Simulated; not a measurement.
# GaH₂+ (triplet): one geometry, many settings at distance Ga1–H2 = 3.940 Å

What do other methods and options give for GaH₂+ (triplet) at this geometry, and how long do they take?

Computed with an electronic-structure code, Gaussian basis. Level: the settings change from run to run.

24 further runs of the same task are left out: 3 for a known fault of the program, 16 that didn't finish, 5 set aside as unsound or not needed.

**1. What is computed**

The geometry derives from a PBE0/def2-TZVP stationary point (not a proven minimum). One bond is set to the value named and the two fragments are kept rigid. No spin-orbit coupling is included. The filled d shell of Ga may be among the frozen orbitals whatever the setting's name suggests; the logs give the count.

3 atoms, charge 1, spin multiplicity 3.

Atoms are counted from 1 here; the program's logs count them from 0.

Bond lengths: Ga1–H3 1.768 Å.

Geometry (Å):

```xyz
3
GaH2
Ga    0.0000   -0.0179   -0.0649
H     0.0000    2.2956    3.1243
H     0.0000   -1.0562    1.3663
```

**2. CISD/def2-SVPD**

File in.yaml:

```yaml
crystal:
  periodic: [false, false, false]
  atoms:
    - {symbol: Ga, position_ang: [0.000000, -0.017918, -0.064918]}
    - {symbol: H, position_ang: [0.000000, 2.295630, 3.124298]}
    - {symbol: H, position_ang: [0.000000, -1.056170, 1.366308]}
basis:
  gaussian: {orbitals: def2-SVPD}
total_charge: 1
magnetization: {spin_polarized: false, initial_magnetization: 2}
correlation: {active_space: {ras: {orbitals: [1, 2, 37], electrons: 4, max_holes: 2, max_particles: 2}, fixed_orbitals: true}}
scf: {lower_state_search: light}
output: {forces: true}
```

Launch:

```sh
dft run in.yaml --threads 1 --pin off --events-out ev --progress --plain --max-ram 2393MiB
```

Log:

```text
Functional definition: HF
  name "HF"
  cite "Fock, Z. Phys. 61, 126 (1930) doi:10.1007/BF01340294"
  parent pbe
  exchange = exact_x
  correlation = 0
519 factors; integrals over basis functions are off by at most 1.1e-3 eV
mean field evaluation 1: about -52347.8516 eV, gradient 6.1e0 eV
mean field evaluation 2: about -52347.8520 eV, gradient 6.1e0 eV
mean field evaluation 4: about -52348.3374 eV, gradient 7.7e-1 eV
mean field evaluation 8: about -52348.3539 eV, gradient 2.2e-1 eV
mean field evaluation 16: about -52348.3616 eV, gradient 6.9e-7 eV
mean field -52348.36160293 eV, -1923.7668059139 hartree, gradient 6.9e-7 eV, S^2 2.000000; 0 other end points of the search recorded, 0 dependent functions left out
reference -52348.36160293 eV, -1923.7668059139 hartree; 17, 15 occupied and 37, 39 virtual orbitals, 519 factors
state -52349.78401264 eV, -1923.8190785066 hartree
the calculation of the forces begins
Total energy: -52349.78401264 eV, -1923.8190785066 hartree
Atom 0 at     0.000000    -0.017918    -0.064918 Å, force     0.000000    -0.287169     0.444516 eV/Å
Atom 1 at     0.000000     2.295630     3.124298 Å, force    -0.000000    -0.016078    -0.023504 eV/Å
Atom 2 at     0.000000    -1.056170     1.366308 Å, force    -0.000000     0.303246    -0.421012 eV/Å
Dipole moment:    -0.000000    -0.057074    -0.028526 e Å
```

Wall time 2.5 s (1 thread of Intel Xeon Platinum 8259CL at 2.50GHz, shared host).

From the report: 9,576 determinants.

**3. CCSD(T)/def2-TZVP**

File in.yaml:

```yaml
crystal:
  periodic: [false, false, false]
  atoms:
    - {symbol: Ga, position_ang: [0.000000, -0.017918, -0.064918]}
    - {symbol: H, position_ang: [0.000000, 2.295630, 3.124298]}
    - {symbol: H, position_ang: [0.000000, -1.056170, 1.366308]}
basis:
  gaussian: {orbitals: def2-TZVP}
total_charge: 1
magnetization: {spin_polarized: true, initial_magnetization: 2}
hamiltonian: {xc: {name: PBE0}}
correlation: {method: ccsd_t, electrons: valence, diis_vectors: 12}
```

Same command.

Log, shortened:

```text
Functional definition: PBE0
  name "PBE0"
  cite "Adamo & Barone, J. Chem. Phys. 110, 6158 (1999) doi:10.1063/1.478522"
  cite "Perdew, Burke & Ernzerhof, Phys. Rev. Lett. 77, 3865 (1996) doi:10.1103/PhysRevLett.77.3865"
  parent pbe
[...]
419 factors; integrals over basis functions are off by at most 1.1e-3 eV
[...]
mean field -52391.52015705 eV, -1925.3528535237 hartree, gradient 7.8e-6 eV, S^2 2.015048; 0 other end points of the search recorded, 0 dependent functions left out
9 core orbitals not correlated: weight in the atoms' cores, before any rotation towards them, 1.000 or more for the frozen orbitals, at most 0.000 for the correlated occupied ones
reference -52355.04339975 eV, -1924.0123574179 hartree; 8, 6 occupied and 43, 45 virtual orbitals, 419 factors
second order -5.03735109 eV of doubles, -0.29039505 eV of singles
cycle   1  -4.74990176 eV  change    5.6e-1 eV  update   8.0e-2
[...]
cycle  10  -5.09770515 eV  change    5.8e-6 eV  update   1.1e-5
perturbative correction -0.23116709 eV, -0.0084952337 hartree
Total energy: -52360.37227199 eV, -1924.2081898606 hartree
```

Run time: 3.1 s. Hardware: 1 thread of Intel Xeon Platinum 8259CL at 2.50GHz, shared host.

From the report: ⟨S²⟩ of the determinant 2.015 (pure triplet: 2.00); correlation -5.3289 eV; T1 0.013; largest double amplitude 0.09. The orbitals are Kohn-Sham ones, so correlation energy and T1 don't compare with those on Hartree-Fock orbitals.

**4. CASSCF(2,5)/def2-mTZVP**

File in.yaml:

```yaml
crystal:
  periodic: [false, false, false]
  atoms:
    - {symbol: Ga, position_ang: [0.000000, -0.017918, -0.064918]}
    - {symbol: H, position_ang: [0.000000, 2.295630, 3.124298]}
    - {symbol: H, position_ang: [0.000000, -1.056170, 1.366308]}
basis:
  gaussian: {orbitals: def2-mTZVP}
total_charge: 1
magnetization: {spin_polarized: false, initial_magnetization: 2}
hamiltonian: {pseudopotentials: {relativity: scalar}}
correlation: {active_space: {window: {electrons: 2, orbitals: 5}, states: [{multiplicity: 3, weights: [0.5, 1, 1, 0.5]}]}}
accuracy: high
```

The command is unchanged.

Log:

```text
Functional definition: HF
  name "HF"
  cite "Fock, Z. Phys. 61, 126 (1930) doi:10.1007/BF01340294"
  parent pbe
  exchange = exact_x
  correlation = 0
673 factors; integrals over basis functions are off by at most 4.4e-9 eV
mean field evaluation 1: about -52764.7611 eV, gradient 6.5e0 eV
mean field evaluation 2: about -52764.8027 eV, gradient 6.6e0 eV
mean field evaluation 4: about -52765.3040 eV, gradient 7.4e-1 eV
mean field evaluation 8: about -52765.3191 eV, gradient 7.1e-2 eV
mean field evaluation 16: about -52765.3194 eV, gradient 1.9e-8 eV
mean field -52765.31943759 eV, -1939.0897237133 hartree, gradient 2.7e-8 eV, S^2 2.000000; 2 other end points of the search recorded, 0 dependent functions left out
reference -52765.31943759 eV, -1939.0897237133 hartree; 17, 15 occupied and 25, 27 virtual orbitals, 673 factors
state -52765.25734659 eV, -1939.0874419113 hartree
state -52761.03406645 eV, -1938.9322392287 hartree
state -52761.00739466 eV, -1938.9312590585 hartree
state -52757.80589318 eV, -1938.8136060491 hartree
Total energy: -52761.19102700 eV, -1938.9380074225 hartree
Relativity: scalar
```

It took 1.8 s on 1 thread of Intel Xeon Platinum 8259CL at 2.50GHz, shared host.

From the report: 25 determinants; active occupations (of the averaged states) 0.83, 0.50, 0.33, 0.33, 0.01.

**5. CCSD on UHF/def2-SVPD**

File in.yaml:

```yaml
crystal:
  periodic: [false, false, false]
  atoms:
    - {symbol: Ga, position_ang: [0.000000, -0.017918, -0.064918]}
    - {symbol: H, position_ang: [0.000000, 2.295630, 3.124298]}
    - {symbol: H, position_ang: [0.000000, -1.056170, 1.366308]}
basis:
  gaussian: {orbitals: def2-SVPD}
total_charge: 1
magnetization: {spin_polarized: true, initial_magnetization: 2}
correlation: {method: ccsd, electrons: outside_noble_gas}
```

Launched as before.

Log, shortened:

```text
Functional definition: HF
  name "HF"
  cite "Fock, Z. Phys. 61, 126 (1930) doi:10.1007/BF01340294"
  parent pbe
[...]
519 factors; integrals over basis functions are off by at most 1.1e-3 eV
[...]
mean field -52348.65444191 eV, -1923.7775675479 hartree, gradient 3.0e-6 eV, S^2 2.056378; 0 other end points of the search recorded, 0 dependent functions left out
14 core orbitals not correlated: weight in the atoms' cores, before any rotation towards them, 0.999 or more for the frozen orbitals, at most 0.001 for the correlated occupied ones
reference -52348.65444191 eV, -1923.7775675479 hartree; 3, 1 occupied and 37, 39 virtual orbitals, 519 factors
second order -0.75366275 eV of doubles, -0.00000000 eV of singles
cycle   1  -0.97124267 eV  change   -2.2e-1 eV  update   5.2e-2
[...]
cycle  11  -1.15519792 eV  change   -4.2e-7 eV  update   1.1e-6
Total energy: -52349.80963984 eV, -1923.8200202886 hartree
```

Run time: 1.1 s. Hardware: 1 thread of Intel Xeon Platinum 8259CL at 2.50GHz, shared host.

From the report: ⟨S²⟩ of the determinant 2.056 (pure triplet: 2.00); correlation -1.1552 eV; T1 0.023; largest double amplitude 0.06.

**6. HF/def2-mTZVP**

Edit in.yaml of step 5 so:

```diff
@@ -7,5 +7,6 @@
 basis:
-  gaussian: {orbitals: def2-SVPD}
+  gaussian: {orbitals: def2-mTZVP}
 total_charge: 1
 magnetization: {spin_polarized: true, initial_magnetization: 2}
-correlation: {method: ccsd, electrons: outside_noble_gas}
+hamiltonian: {xc: hf}
+output: {forces: true, orbitals: {seedname: orbitals}}
```

Launched as before.

Log, shortened:

```text
Functional definition: HF
  name "HF"
  cite "Fock, Z. Phys. 61, 126 (1930) doi:10.1007/BF01340294"
  parent pbe
[...]
403 factors; integrals over basis functions are off by at most 3.5e-4 eV
[...]
mean field -52355.35409452 eV, -1924.0237752400 hartree, gradient 1.9e-5 eV, S^2 2.058316; 0 other end points of the search recorded, 0 dependent functions left out
[...]
reference -52355.35409452 eV, -1924.0237752400 hartree; 17, 15 occupied and 25, 27 virtual orbitals, 403 factors
Total energy: -52355.35409452 eV, -1924.0237752400 hartree
Atom 0 at     0.000000    -0.017918    -0.064918 Å, force     0.000000    -0.309828     0.445513 eV/Å
Atom 1 at     0.000000     2.295630     3.124298 Å, force    -0.000000    -0.003984    -0.007794 eV/Å
Atom 2 at     0.000000    -1.056170     1.366308 Å, force    -0.000000     0.313812    -0.437719 eV/Å
Dipole moment:    -0.000000    -0.069709    -0.075065 e Å
```

Wall time 0.54 s (1 thread of Intel Xeon Platinum 8259CL at 2.50GHz, shared host).

From the report: ⟨S²⟩ of the determinant 2.058 (pure triplet: 2.00).

**7. CCSD on UHF/def2-TZVP**

Edit in.yaml of step 6 so:

```diff
@@ -7,6 +7,6 @@
 basis:
-  gaussian: {orbitals: def2-mTZVP}
+  gaussian: {orbitals: def2-TZVP}
 total_charge: 1
 magnetization: {spin_polarized: true, initial_magnetization: 2}
-hamiltonian: {xc: hf}
-output: {forces: true, orbitals: {seedname: orbitals}}
+correlation: {method: ccsd, electrons: valence}
+output: {forces: true}
```

Same command.

Log, shortened:

```text
Functional definition: HF
  name "HF"
  cite "Fock, Z. Phys. 61, 126 (1930) doi:10.1007/BF01340294"
  parent pbe
[...]
419 factors; integrals over basis functions are off by at most 1.1e-3 eV
[...]
mean field -52355.42979118 eV, -1924.0265570410 hartree, gradient 5.9e-6 eV, S^2 2.057455; 0 other end points of the search recorded, 0 dependent functions left out
9 core orbitals not correlated: weight in the atoms' cores, before any rotation towards them, 1.000 or more for the frozen orbitals, at most 0.000 for the correlated occupied ones
reference -52355.42979118 eV, -1924.0265570410 hartree; 8, 6 occupied and 43, 45 virtual orbitals, 419 factors
second order -4.60662474 eV of doubles, -0.00000000 eV of singles
cycle   1  -4.43459219 eV  change    1.7e-1 eV  update   7.6e-2
[...]
cycle  12  -4.77995145 eV  change    3.4e-6 eV  update   1.3e-6
[...]
Total energy: -52360.20974263 eV, -1924.2022170169 hartree
Atom 0 at     0.000000    -0.017918    -0.064918 Å, force    -0.000000    -0.320631     0.482106 eV/Å
Atom 1 at     0.000000     2.295630     3.124298 Å, force     0.000000    -0.013015    -0.019253 eV/Å
Atom 2 at     0.000000    -1.056170     1.366308 Å, force    -0.000000     0.333646    -0.462853 eV/Å
Dipole moment:     0.000000    -0.087126    -0.033841 e Å
```

It took 6 s on 1 thread of Intel Xeon Platinum 8259CL at 2.50GHz, shared host.

From the report: ⟨S²⟩ of the determinant 2.057 (pure triplet: 2.00); correlation -4.7800 eV; T1 0.017; largest double amplitude 0.08.

**8. CISD/STO-3G**

File in.yaml:

```yaml
crystal:
  periodic: [false, false, false]
  atoms:
    - {symbol: Ga, position_ang: [0.000000, -0.017918, -0.064918]}
    - {symbol: H, position_ang: [0.000000, 2.295630, 3.124298]}
    - {symbol: H, position_ang: [0.000000, -1.056170, 1.366308]}
basis:
  gaussian: {orbitals: STO-3G, point_charges: [{charge: -1.00, position_ang: [3.311, 0.223, -0.546]}]}
total_charge: 1
magnetization: {spin_polarized: false, initial_magnetization: 2}
hamiltonian: {pseudopotentials: {relativity: scalar}}
correlation: {active_space: {ras: {orbitals: [6, 2, 3], electrons: 14, max_holes: 2, max_particles: 2}, fixed_orbitals: true}}
output: {forces: true}
```

Launched as before.

Log, shortened:

```text
Functional definition: HF
  name "HF"
  cite "Fock, Z. Phys. 61, 126 (1930) doi:10.1007/BF01340294"
  parent pbe
[...]
191 factors; integrals over basis functions are off by at most 7.6e-5 eV
[...]
mean field -52153.70312266 eV, -1916.6132387082 hartree, gradient 2.2e-6 eV, S^2 2.000000; 13 other end points of the search recorded, 0 dependent functions left out
reference -52153.70312266 eV, -1916.6132387082 hartree; 17, 15 occupied and 3, 5 virtual orbitals, 191 factors
state -52154.97240022 eV, -1916.6598837982 hartree
[...]
Total energy: -52154.97240022 eV, -1916.6598837982 hartree
Relativity: scalar
Atom 0 at     0.000000    -0.017918    -0.064918 Å, force     1.271988    -0.841676     1.118367 eV/Å
Atom 1 at     0.000000     2.295630     3.124298 Å, force     0.000236    -0.003728    -0.006893 eV/Å
Atom 2 at     0.000000    -1.056170     1.366308 Å, force     0.247755     1.033528    -1.439648 eV/Å
Dipole moment:     0.242738    -0.197359     0.072870 e Å
```

Wall time 0.93 s (1 thread of Intel Xeon Platinum 8259CL at 2.50GHz, shared host).

From the report: 3,307 determinants.

**9. NEVPT2(4,4)/6-31G**

File in.yaml:

```yaml
crystal:
  periodic: [false, false, false]
  atoms:
    - {symbol: Ga, position_ang: [0.000000, -0.017918, -0.064918]}
    - {symbol: H, position_ang: [0.000000, 2.295630, 3.124298]}
    - {symbol: H, position_ang: [0.000000, -1.056170, 1.366308]}
basis:
  gaussian: {orbitals: 6-31G}
total_charge: 1
magnetization: {spin_polarized: false, initial_magnetization: 2}
correlation: {method: sc_nevpt2, electrons: valence, active_space: {window: {electrons: 4, orbitals: 4}}}
output: {forces: true}
```

The command is unchanged.

Log, shortened:

```text
Functional definition: HF
  name "HF"
  cite "Fock, Z. Phys. 61, 126 (1930) doi:10.1007/BF01340294"
  parent pbe
[...]
318 factors; integrals over basis functions are off by at most 3.5e-4 eV
[...]
mean field -52346.19202776 eV, -1923.6870754968 hartree, gradient 1.9e-6 eV, S^2 2.000000; 0 other end points of the search recorded, 0 dependent functions left out
reference -52346.19202776 eV, -1923.6870754968 hartree; 17, 15 occupied and 16, 18 virtual orbitals, 318 factors
state -52346.91674101 eV, -1923.7137082177 hartree
state -52346.91674101 eV, -1923.7137082177 hartree; corrected -52351.71328820 eV, -1923.8899780757 hartree
[...]
WARN: the results are in doubt because close orbitals or states may skew the forces
Total energy: -52351.71328820 eV, -1923.8899780757 hartree
Atom 0 at     0.000000    -0.017918    -0.064918 Å, force    -0.000000    -0.165700     0.256615 eV/Å
Atom 1 at     0.000000     2.295630     3.124298 Å, force    -0.000000    -0.008154    -0.013012 eV/Å
Atom 2 at     0.000000    -1.056170     1.366308 Å, force     0.000000     0.173854    -0.243603 eV/Å
Dipole moment:    -0.000000    -0.062880    -0.071588 e Å
In doubt: close orbitals or states may skew the forces
```

Run time: 1.2 s. Hardware: 1 thread of Intel Xeon Platinum 8259CL at 2.50GHz, shared host.

From the report: 36 determinants; active occupations 1.96, 1.00, 1.00, 0.04. Mind the lines of doubt at the end of the log.

**10. NEVPT2(6,8)/cc-pVDZ**

File in.yaml:

```yaml
crystal:
  periodic: [false, false, false]
  atoms:
    - {symbol: Ga, position_ang: [0.000000, -0.017918, -0.064918]}
    - {symbol: H, position_ang: [0.000000, 2.295630, 3.124298]}
    - {symbol: H, position_ang: [0.000000, -1.056170, 1.366308]}
basis:
  gaussian: {orbitals: cc-pVDZ}
total_charge: 1
magnetization: {spin_polarized: false, initial_magnetization: 2}
correlation: {method: sc_nevpt2, electrons: valence, active_space: {window: {electrons: 6, orbitals: 8}}}
scf: {lower_state_search: off}
output: {forces: true}
```

Same command.

Log, shortened:

```text
Functional definition: HF
  name "HF"
  cite "Fock, Z. Phys. 61, 126 (1930) doi:10.1007/BF01340294"
  parent pbe
[...]
408 factors; integrals over basis functions are off by at most 1.1e-3 eV
[...]
mean field -52354.23083646 eV, -1923.9824962675 hartree, gradient 4.9e-6 eV, S^2 2.000000; 0 other end points of the search recorded, 0 dependent functions left out
reference -52354.23083646 eV, -1923.9824962675 hartree; 17, 15 occupied and 20, 22 virtual orbitals, 408 factors
state -52355.45630203 eV, -1924.0275312967 hartree
state -52355.45630203 eV, -1924.0275312967 hartree; corrected -52356.00488368 eV, -1924.0476913007 hartree
[...]
WARN: the results are in doubt because close orbitals or states may skew the forces
Total energy: -52356.00488368 eV, -1924.0476913007 hartree
Atom 0 at     0.000000    -0.017918    -0.064918 Å, force     0.000000    -0.258941     0.385630 eV/Å
Atom 1 at     0.000000     2.295630     3.124298 Å, force    -0.000000    -0.006263    -0.012169 eV/Å
Atom 2 at     0.000000    -1.056170     1.366308 Å, force    -0.000000     0.265204    -0.373461 eV/Å
Dipole moment:     0.000000    -0.075370    -0.050383 e Å
In doubt: close orbitals or states may skew the forces
Checks for a lower state left out: stability, starts, cluster_reference, orbital_swaps, neighbouring_geometries, increment
```

Run time: 4.9 s. Hardware: 1 thread of Intel Xeon Platinum 8259CL at 2.50GHz, shared host.

From the report: 1,666 determinants; active occupations 2.00, 1.92, 1.00, 0.99, 0.04, 0.02, 0.02, 0.00. Mind the lines of doubt at the end of the log.

**11. All runs side by side**

 † marks a result that the program doubts.

```
                                                          level         correlated  functions  energy (eV)    time
                                                 CISD/def2-SVPD  outside noble gas         54  -52349.7840   2.5 s
                           CCSD(T)/def2-TZVP (on PBE0 orbitals)            valence         60  -52360.3723   3.1 s
CASSCF(2,5)/def2-mTZVP (mean of several states, relativity set)                            42  -52761.1910   1.8 s
                                          CCSD on UHF/def2-SVPD  outside noble gas         54  -52349.8096   1.1 s
                                                  HF/def2-mTZVP                            42  -52355.3541  0.54 s
                                          CCSD on UHF/def2-TZVP            valence         60  -52360.2097     6 s
            CISD/STO-3G (beside a point charge, relativity set)            valence         20  -52154.9724  0.93 s
                                            NEVPT2(4,4)/6-31G †            valence         33  -52351.7133   1.2 s
                                          NEVPT2(6,8)/cc-pVDZ †            valence         37  -52356.0049   4.9 s
```

**12. Results**

```
quantity                       value
    runs                           9
quickest       HF/def2-mTZVP, 0.54 s
 slowest  CCSD on UHF/def2-TZVP, 6 s
```

In words: Total energies in different bases, with other cores or another treatment of relativity can't be set against each other. CCSD on UHF/def2-TZVP took 11 times as long as HF/def2-mTZVP; the jobs differ in more than the method.
